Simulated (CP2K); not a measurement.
# A workflow on C10H8O (1-naphthol)

Aim: a geometry optimisation (MNDOD), then the harmonic vibrations of C10H8O (1-naphthol). 

Program for the calculation: CP2K 2026.2.

3 further runs of the same task are left out: 1 that didn't finish, 2 set aside as unsound or not needed.

**Measured values to compare with.**

From CRC Handbook of Chemistry and Physics, for the gas at 298.15 K: heat of formation -7.3 kcal/mol.

How close the calculation comes is told below.

### 1 The molecule

The species is C10H8O (19 atoms), meant as a singlet with charge 0. As SMILES, `Oc1cccc2ccccc12`. The coordinates come from a GFN2-xTB relaxation. This is one conformer, not always the lowest. The run starts from this shape.

Some bond lengths: O1–C2 1.360 Å, C2–C3 1.375 Å, C3–C4 1.397 Å, C4–C5 1.367 Å, C5–C6 1.409 Å, C6–C7 1.411 Å, C7–C8 1.365 Å, C8–C9 1.402 Å, C9–C10 1.367 Å, C2–C11 1.423 Å, C6–C11 1.422 Å, C10–C11 1.412 Å, O1–H12 0.964 Å, C3–H13 1.078 Å, C4–H14 1.080 Å, C5–H15 1.080 Å. Some angles: O1–C2–C3 117.5°, O1–C2–C11 122.2°, C3–C2–C11 120.3°, C2–C3–C4 120.8°, C3–C4–C5 120.5°, C4–C5–C6 120.4°, C5–C6–C7 121.4°, C5–C6–C11 119.8°, C7–C6–C11 118.9°, C6–C7–C8 121.2°.

### 2 A geometry optimisation at MNDOD (run 1)

Input file mol.inp:

```
&GLOBAL
 PROJECT mol
 RUN_TYPE GEO_OPT
 PRINT_LEVEL LOW
&END GLOBAL

&MOTION
 &GEO_OPT
  OPTIMIZER BFGS
  MAX_ITER 100
  MAX_FORCE 1.0E-04
  RMS_FORCE 6.7E-05
 &END GEO_OPT
 &PRINT
  &TRAJECTORY
   &EACH
    GEO_OPT 1
   &END EACH
  &END TRAJECTORY
  &FORCES ON
   &EACH
    GEO_OPT 1
   &END EACH
  &END FORCES
  &RESTART OFF
  &END RESTART
  &RESTART_HISTORY OFF
  &END RESTART_HISTORY
 &END PRINT
&END MOTION

&FORCE_EVAL
 METHOD QUICKSTEP
 &DFT
  CHARGE 0
  MULTIPLICITY 1
  ! Quickstep
  &QS
   METHOD MNDOD
   EPS_DEFAULT 1.0E-10
   &SE
    &COULOMB
     CUTOFF [angstrom] 50
     RC_RANGE [angstrom] 0
    &END COULOMB
    &EXCHANGE
     CUTOFF [angstrom] 50
     RC_RANGE [angstrom] 0
    &END EXCHANGE
   &END SE
  &END QS
  ! isolated system
  &POISSON
   PERIODIC NONE
   POISSON_SOLVER ANALYTIC
  &END POISSON
  ! self-consistent field
  &SCF
   SCF_GUESS ATOMIC
   EPS_SCF 1.0E-07
   MAX_SCF 100
   ADDED_MOS 2
   &DIAGONALIZATION
    ALGORITHM STANDARD
   &END DIAGONALIZATION
   &MIXING
    METHOD DIRECT_P_MIXING
    ALPHA 0.4
   &END MIXING
  &END SCF
  &PRINT
   &MOMENTS
    PERIODIC F
    REFERENCE COM
    MAX_MOMENT 1
   &END MOMENTS
   &MULLIKEN OFF
   &END MULLIKEN
   &HIRSHFELD OFF
   &END HIRSHFELD
  &END PRINT
 &END DFT
 &SUBSYS
  ! vacuum box
  &CELL
   ABC [angstrom] 15.8 10.6 17.1
   PERIODIC NONE
  &END CELL
  &COORD
   UNIT bohr
   O      5.4567921     0.3386011     0.0030425
   C      3.0960706     0.2493494    -1.0087925
   C      2.8948715     0.3848238    -3.5964323
   C      0.5323547     0.3063246    -4.7730702
   C     -1.6258448     0.0932958    -3.3694951
   C     -1.4983260    -0.0512683    -0.7143354
   C     -3.7022947    -0.2725363     0.7711216
   C     -3.5708076    -0.4137366     3.3441160
   C     -1.2163033    -0.3396216     4.5568289
   C      0.9567116    -0.1255912     3.1764973
   C      0.8910059     0.0250956     0.5128717
   H      5.3676159     0.2355733     1.8195795
   H      4.6029571     0.5537087    -4.6952891
   H      0.4368102     0.4167980    -6.8083053
   H     -3.4565547     0.0325411    -4.2694204
   H     -5.5090430    -0.3287368    -0.1785980
   H     -5.2701438    -0.5802782     4.4617001
   H     -1.1294326    -0.4503973     6.5927442
   H      2.7435422    -0.0740017     4.1752176
  &END COORD
  &TOPOLOGY
   &CENTER_COORDINATES
   &END CENTER_COORDINATES
  &END TOPOLOGY
 &END SUBSYS
&END FORCE_EVAL
```

Command:

```console
$ OMP_NUM_THREADS=1 cp2k.psmp -i mol.inp > mol.out 2>&1
```

What it wrote:

```text
CP2K| version string:                                       CP2K version 2026.2
 CP2K| Input file name                                                   mol.inp

 GLOBAL| Basis set file name                                           BASIS_SET
 GLOBAL| Potential file name                                           POTENTIAL
 GLOBAL| Coordinate file name                                      __STD_INPUT__
 GLOBAL| Method name                                                        CP2K
 GLOBAL| Project name                                                        mol
 GLOBAL| Run type                                                        GEO_OPT
 GLOBAL| FFT library                                                       FFTW3
 GLOBAL| Diagonalization library                                       ScaLAPACK
 GLOBAL| Global print level                                                  LOW
 GLOBAL| Total number of message passing processes                             1
 GLOBAL| Number of threads for this process                                    1
 GLOBAL| CPU model name                                                  UNKNOWN

 GENERATE|  Preliminary Number of Bonds generated:                             0
 GENERATE|  Achieved consistency in connectivity generation.

                                   2008 - 2015

 SEMIEMPIRICAL|                             Coulomb Integral cutoff/taper values
 SEMIEMPIRICAL| Cutoff [a.u.]                                             94.486
 SEMIEMPIRICAL| Taper  [a.u.]                                             94.486
 SEMIEMPIRICAL| Range  [a.u.]                                              0.000

 SEMIEMPIRICAL|                            Exchange Integral cutoff/taper values
 SEMIEMPIRICAL| Cutoff [a.u.]                                             94.486
 SEMIEMPIRICAL| Taper  [a.u.]                                             94.486
 SEMIEMPIRICAL| Range  [a.u.]                                              0.000

 TOTAL NUMBERS AND MAXIMUM NUMBERS

  Total number of            - Atomic kinds:                                   3
                             - Atoms:                                         19
                             - Shell sets:                                    30
                             - Shells:                                        30
                             - Primitive Cartesian functions:                180
                             - Cartesian basis functions:                     52
                             - Spherical basis functions:                     52

  Maximum angular momentum of the orbital basis functions:                     1

 SCF PARAMETERS         Density guess:                                    ATOMIC
                        --------------------------------------------------------
                        max_scf:                                             100
                        max_scf_history:                                       0
                        max_diis:                                              4
                        --------------------------------------------------------
                        eps_scf:                                        1.00E-07
                        eps_scf_history:                                0.00E+00
                        eps_diis:                                       1.00E-01
                        eps_eigval:                                     1.00E-05
                        --------------------------------------------------------
                        level_shift [a.u.]:                             0.000000
                        added MOs                                         2    0
                        --------------------------------------------------------
                        Mixing method:                           DIRECT_P_MIXING
                        --------------------------------------------------------
                        No outer SCF

 BFGS| Use rational function optimization for step estimation:                NO
 BFGS| Use model Hessian for initial guess:                                  YES
 BFGS| Restart Hessian:                                                       NO
 BFGS| Trust radius:                                                       0.472

 *******************************************************************************
 ***                     STARTING GEOMETRY OPTIMIZATION                      ***
 ***                                   BFGS                                  ***
 *******************************************************************************

 Extrapolation method: initial_guess

 Number of electrons:                                                         54
 Number of occupied orbitals:                                                 27
 Number of molecular orbitals:                                                29

 Number of orbital functions:                                                 52
 Number of independent orbital functions:                                     52

 SCF WAVEFUNCTION OPTIMIZATION

[... 29 lines left out ...]
  *** SCF run converged in    26 steps ***
[... 13 lines left out ...]
 SE_DIPOLE| Moment [Debye]          0.97378757       0.11188010      -1.00052320
[... 55 lines left out ...]
  Total energy [eV]:                                        -1713.14537576194584
[... 7 lines left out ...]
 SE_DIPOLE| Derivative [a.u.]       0.00000000       0.00000000       0.00000000
[... 21 lines left out ...]
 OPT| RMS step size is converged                                              NO
[... 26 lines left out ...]
  Step     Update method      Time    Convergence         Total energy    Change
[... 38 lines left out ...]
 SE_DIPOLE| Moment [a.u.]           0.36230520       0.04352489      -0.40393655
[... 19 lines left out ...]
 OPT| Maximum step size is converged                                          NO
[... 10 lines left out ...]
 OPT| Convergence limit for RMS gradient                            0.0000670000
[... 54 lines left out ...]
  Heat of formation [kcal/mol]:                                -6.83167753675994
[... 11 lines left out ...]
 OPT| Total energy [hartree]                                      -62.9583382443
[... 17 lines left out ...]
 OPT| Convergence limit for maximum gradient                        0.0001000000
[... 42 lines left out ...]
  *** SCF run converged in    16 steps ***
[... 13 lines left out ...]
 SE_DIPOLE| Moment [Debye]          0.85835931       0.10816799      -1.06620903
[... 21 lines left out ...]
 OPT| Convergence limit for RMS step size                           0.0015000000
[... 8 lines left out ...]
 OPT| RMS gradient is converged                                               NO
[... 50 lines left out ...]
 SE_DIPOLE| Dipole type                                             non-periodic
[... 19 lines left out ...]
 OPT| Convergence limit for maximum step size                       0.0030000000
[... 8 lines left out ...]
 OPT| Maximum gradient is converged                                           NO
[... 48 lines left out ...]
  Total energy [eV]:                                        -1713.18735904150685
[... 7 lines left out ...]
 SE_DIPOLE| Derivative [a.u.]       0.00000000       0.00000000       0.00000000
[... 21 lines left out ...]
 OPT| RMS step size is converged                                              NO
[... 26 lines left out ...]
  Step     Update method      Time    Convergence         Total energy    Change
[... 32 lines left out ...]
 SE_DIPOLE| Moment [a.u.]           0.33030440       0.04272037      -0.42163175
[... 19 lines left out ...]
 OPT| Maximum step size is converged                                          NO
[... 10 lines left out ...]
 OPT| Convergence limit for RMS gradient                            0.0000670000
[... 43 lines left out ...]
  Heat of formation [kcal/mol]:                                -6.92610545109140
[... 11 lines left out ...]
 OPT| Total energy [hartree]                                      -62.9584887248
[... 17 lines left out ...]
 OPT| Convergence limit for maximum gradient                        0.0001000000
[... 36 lines left out ...]
  *** SCF run converged in    10 steps ***
[... 13 lines left out ...]
 SE_DIPOLE| Moment [Debye]          0.84225626       0.10754062      -1.07072003
[... 21 lines left out ...]
 OPT| Convergence limit for RMS step size                           0.0015000000
[... 8 lines left out ...]
 OPT| RMS gradient is converged                                              YES
[... 43 lines left out ...]
 SE_DIPOLE| Dipole type                                             non-periodic
[... 19 lines left out ...]
 OPT| Convergence limit for maximum step size                       0.0030000000
[... 8 lines left out ...]
 OPT| Maximum gradient is converged                                           NO
[... 46 lines left out ...]
  Total energy [eV]:                                        -1713.18768905913794
[... 7 lines left out ...]
 SE_DIPOLE| Derivative [a.u.]       0.00000000       0.00000000       0.00000000
[... 1 line left out ...]
 ENERGY| Total FORCE_EVAL ( QS ) energy [hartree]            -62.958491860985191

 OPT| **************************************************************************
 OPT| Step number                                                             11
 OPT| Optimization method                                                   BFGS
 OPT| Total energy [hartree]                                      -62.9584918610
 OPT| Effective energy change [hartree]                            -0.0000002715
 OPT| Predicted energy change [hartree]                            -0.0000003042
 OPT| Scaling factor                                                0.0000000000
 OPT| Step size                                                     0.0007405357
 OPT| Trust radius                                                  0.4724315332
 OPT| Decrease in energy                                                     YES
 OPT| Used time [s]                                                        0.057
 OPT|
 OPT| Maximum step size                                             0.0007405357
 OPT| Convergence limit for maximum step size                       0.0030000000
 OPT| Maximum step size is converged                                         YES
 OPT|
 OPT| RMS step size                                                 0.0002455332
 OPT| Convergence limit for RMS step size                           0.0015000000
 OPT| RMS step size is converged                                             YES
 OPT|
 OPT| Maximum gradient                                              0.0000745136
 OPT| Convergence limit for maximum gradient                        0.0001000000
 OPT| Maximum gradient is converged                                          YES
 OPT|
 OPT| RMS gradient                                                  0.0000234373
 OPT| Convergence limit for RMS gradient                            0.0000670000
 OPT| RMS gradient is converged                                              YES
 OPT| **************************************************************************
 OPT| Estimated peak process memory after this step [MiB]                    140

 *******************************************************************************
 ***                    GEOMETRY OPTIMIZATION COMPLETED                      ***
 *******************************************************************************

 write_final_structure: Optimization converged, writing XYZ file gladly:
  mol-FINAL-1_11.xyz

 write_final_structure: Optimization converged, writing CIF file gladly:
  mol-FINAL-1_11.cif

 write_final_structure: Done!

                    Reevaluating energy at the minimum

 Extrapolation method: ASPC

 Number of electrons:                                                         54
 Number of occupied orbitals:                                                 27
 Number of molecular orbitals:                                                29

 Number of orbital functions:                                                 52
 Number of independent orbital functions:                                     52

 SCF WAVEFUNCTION OPTIMIZATION

  Step     Update method      Time    Convergence         Total energy    Change
  ------------------------------------------------------------------------------
     1 P_Mix/Diag. 0.40E+00    0.0     0.00115516       -62.9584819424 -6.30E+01
     2 P_Mix/Diag. 0.40E+00    0.0     0.00087808       -62.9584846380 -2.70E-06
     3 DIIS/Diag.  0.12E-03    0.0     0.00114911       -62.9584867506 -2.11E-06
     4 DIIS/Diag.  0.37E-04    0.0     0.00007249       -62.9584918422 -5.09E-06
     5 DIIS/Diag.  0.69E-04    0.0     0.00004848       -62.9584918011  4.10E-08
     6 DIIS/Diag.  0.48E-04    0.0     0.00011296       -62.9584918318 -3.07E-08
     7 DIIS/Diag.  0.39E-06    0.0     0.00000110       -62.9584918610 -2.92E-08
     8 DIIS/Diag.  0.20E-06    0.0     0.00000045       -62.9584918610 -4.15E-12
     9 DIIS/Diag.  0.15E-06    0.0     0.00000065       -62.9584918610 -6.82E-13
    10 DIIS/Diag.  0.85E-07    0.0     0.00000017       -62.9584918610 -6.82E-13
    11 DIIS/Diag.  0.68E-07    0.0     0.00000020       -62.9584918610 -2.27E-13
    12 DIIS/Diag.  0.89E-07    0.0     0.00000019       -62.9584918610 -1.14E-13
    13 DIIS/Diag.  0.70E-07    0.0     0.00000015       -62.9584918610  3.98E-13
    14 DIIS/Diag.  0.56E-07    0.0     0.00000006       -62.9584918610 -2.84E-14

  *** SCF run converged in    14 steps ***

  Core-core repulsion energy [eV]:                           6599.41323478645245
  Core Hamiltonian energy [eV]:                             -2670.19612577207545
  Two-electron integral energy [eV]:                       -11284.80959614701715
  Electronic energy [eV]:                                   -8312.60092384558448

  Total energy [eV]:                                        -1713.18768905913180

  Atomic reference energy [eV]:                              1712.88725938372727
  Heat of formation [kcal/mol]:                                -6.92807344869944

 SE_DIPOLE| Dipole type                                             non-periodic
 SE_DIPOLE| Moment [a.u.]           0.33127890       0.04219039      -0.42138323
 SE_DIPOLE| Moment [Debye]          0.84202689       0.10723728      -1.07104925
 SE_DIPOLE| Derivative [a.u.]       0.00000000       0.00000000       0.00000000

 ENERGY| Total FORCE_EVAL ( QS ) energy [hartree]            -62.958491860984765

 MEMORY| Estimated peak process memory [MiB]                                 140

 -------------------------------------------------------------------------------
 -                                                                             -
 -                                T I M I N G                                  -
 -                                                                             -
 -------------------------------------------------------------------------------
 SUBROUTINE                       CALLS  ASD         SELF TIME        TOTAL TIME
                                MAXIMUM       AVERAGE  MAXIMUM  AVERAGE  MAXIMUM
 CP2K                                 1  1.0    0.003    0.003    0.842    0.842
 cp_geo_opt                           1  2.0    0.000    0.000    0.833    0.833
 geoopt_bfgs                          1  3.0    0.004    0.004    0.833    0.833
 cp_eval_at                          13  4.0    0.002    0.002    0.813    0.813
 qs_forces                           12  5.0    0.001    0.001    0.762    0.762
 qs_energies                         13  5.9    0.001    0.001    0.726    0.726
 scf_env_do_scf                      13  6.9    0.000    0.000    0.671    0.671
 scf_env_do_scf_inner_loop          214  7.9    0.013    0.013    0.671    0.671
 qs_scf_new_mos                     214  8.9    0.002    0.002    0.434    0.434
 rebuild_ks_matrix                  226  9.8    0.000    0.000    0.223    0.223
 build_se_fock_matrix               226 10.8    0.003    0.003    0.223    0.223
 calculate_dm_sparse                226  9.9    0.001    0.001    0.222    0.222
 cp_dbcsr_plus_fm_fm_t              226 10.9    0.003    0.003    0.220    0.220
 qs_ks_update_qs_env                214  8.9    0.001    0.001    0.193    0.193
 dbcsr_multiply_generic             226 11.9    0.009    0.009    0.165    0.165
 -------------------------------------------------------------------------------

 -------------------------------------------------------------------------------
```

Wall time 1.2 s (1 thread of Arm Neoverse N1, shared host); peak memory 0.14 GiB.

Step by step:

```tsv
step	energy from the first frame kept (eV)	largest force (eV/Å)
1	0.0000	0.4074
2	-0.0266	0.2851
3	-0.0381	0.1243
4	-0.0405	0.0849
5	-0.0418	0.0680
6	-0.0420	0.0638
7	-0.0422	0.0280
8	-0.0422	0.0369
9	-0.0423	0.0104
10	-0.0423	0.0093
11	-0.0423	0.0044
12	-0.0423	0.0044
```

After the run. Some bond lengths: O1–C2 1.359 Å, C2–C3 1.402 Å, C3–C4 1.421 Å, C4–C5 1.382 Å, C5–C6 1.436 Å, C6–C7 1.442 Å, C7–C8 1.380 Å, C8–C9 1.428 Å, C9–C10 1.381 Å, C2–C11 1.456 Å, C6–C11 1.437 Å, C10–C11 1.441 Å, O1–H12 0.946 Å, C3–H13 1.091 Å, C4–H14 1.091 Å, C5–H15 1.091 Å. Some angles: O1–C2–C3 115.2°, O1–C2–C11 124.0°, C3–C2–C11 120.8°, C2–C3–C4 120.2°, C3–C4–C5 120.6°, C4–C5–C6 120.8°, C5–C6–C7 120.9°, C5–C6–C11 119.9°, C7–C6–C11 119.2°, C6–C7–C8 121.3°.

[end of part 1 of 2]
